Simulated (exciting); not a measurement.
This exciting sodium run on TaCo needs a look.

input.xml

```xml
<input>
  <title>TaCo</title>
  <structure speciespath="./" tshift="false">
    <crystal scale="1.88972612463">
      <basevect>3.068399000000 0.000000000000 0.000000000000</basevect>
      <basevect>0.000000000000 3.068399000000 0.000000000000</basevect>
      <basevect>0.000000000000 0.000000000000 3.068399000000</basevect>
    </crystal>
    <species speciesfile="Ta.xml" rmt="2.3">
      <atom coord="0.000000000000 0.000000000000 0.000000000000" bfcmt="0 0 0"/>
    </species>
    <species speciesfile="Co.xml" rmt="2">
      <atom coord="0.500000000000 0.500000000000 0.500000000000" bfcmt="0 0 -8"/>
    </species>
  </structure>
  <groundstate do="fromscratch" ngridk="9 9 9" rgkmax="9" gmaxvr="14" lmaxapw="10" lmaxmat="10" lmaxvr="8" stype="Gaussian" swidth="0.00183747" nempty="28" ValenceRelativity="iora*" epsengy="1" epspot="1" maxscl="50" tforce="true" outputlevel="normal" vdWcorrection="TSvdW" epschg="1">
    <libxc exchange="XC_GGA_X_B86_MGC" correlation="XC_GGA_C_PBE"/>
    <spin spinorb="true" reducebf="0.5"/>
  </groundstate>
  <properties>
    <TSvdW/>
  </properties>
</input>
```

Potentials or basis: all-electron LAPW+lo, shipped species files, valence relativity iora*.

Run with:

```sh
$ OMP_NUM_THREADS=1 exciting_smp
```

INFO.OUT:

```text
================================================================================
EXCITING SODIUM started
All units are atomic (Hartree, Bohr, etc.)
================================================================================

********************************************************************************
* Ground-state run starting from atomic densities                              *
********************************************************************************

[... 103 lines left out ...]

++++++++++++++++++++++++++++++++++++++++++++++++++++++++++++++++++++++++++++++++
+ Self-consistent loop started                                                 +
++++++++++++++++++++++++++++++++++++++++++++++++++++++++++++++++++++++++++++++++
 Density and potential initialised from atomic data

++++++++++++++++++++++++++++++++++++++++++++++++++++++++++++++++++++++++++++++++
+ SCF iteration number :    1                                                  +
++++++++++++++++++++++++++++++++++++++++++++++++++++++++++++++++++++++++++++++++
 Total energy                               :    -17008.10523412
 _______________________________________________________________
 Fermi energy                               :         0.46092819
 Kinetic energy                             :     18971.36678781
 Coulomb energy                             :    -35600.17584047
 Exchange energy                            :      -373.59435469
 Correlation energy                         :        -5.70182678
 No external B-field energy in total energy
[... 136 lines left out ...]
++++++++++++++++++++++++++++++++++++++++++++++++++++++++++++++++++++++++++++++++
+ SCF iteration number :    5                                                  +
++++++++++++++++++++++++++++++++++++++++++++++++++++++++++++++++++++++++++++++++
```

Task: What happened, and what is wrong with the input?

Result: The calculation hadn't finished when its time ran out. The input holds a flaw that was put in on purpose: tolerance far too loose (epsengy = 1; epspot = 1; epschg = 1).

Timing: the exciting run behind this (2 atoms in its input) was stopped at its time limit after 3.3 min of wall time on one thread of Arm Neoverse N1. The host was shared, so the time is rough.
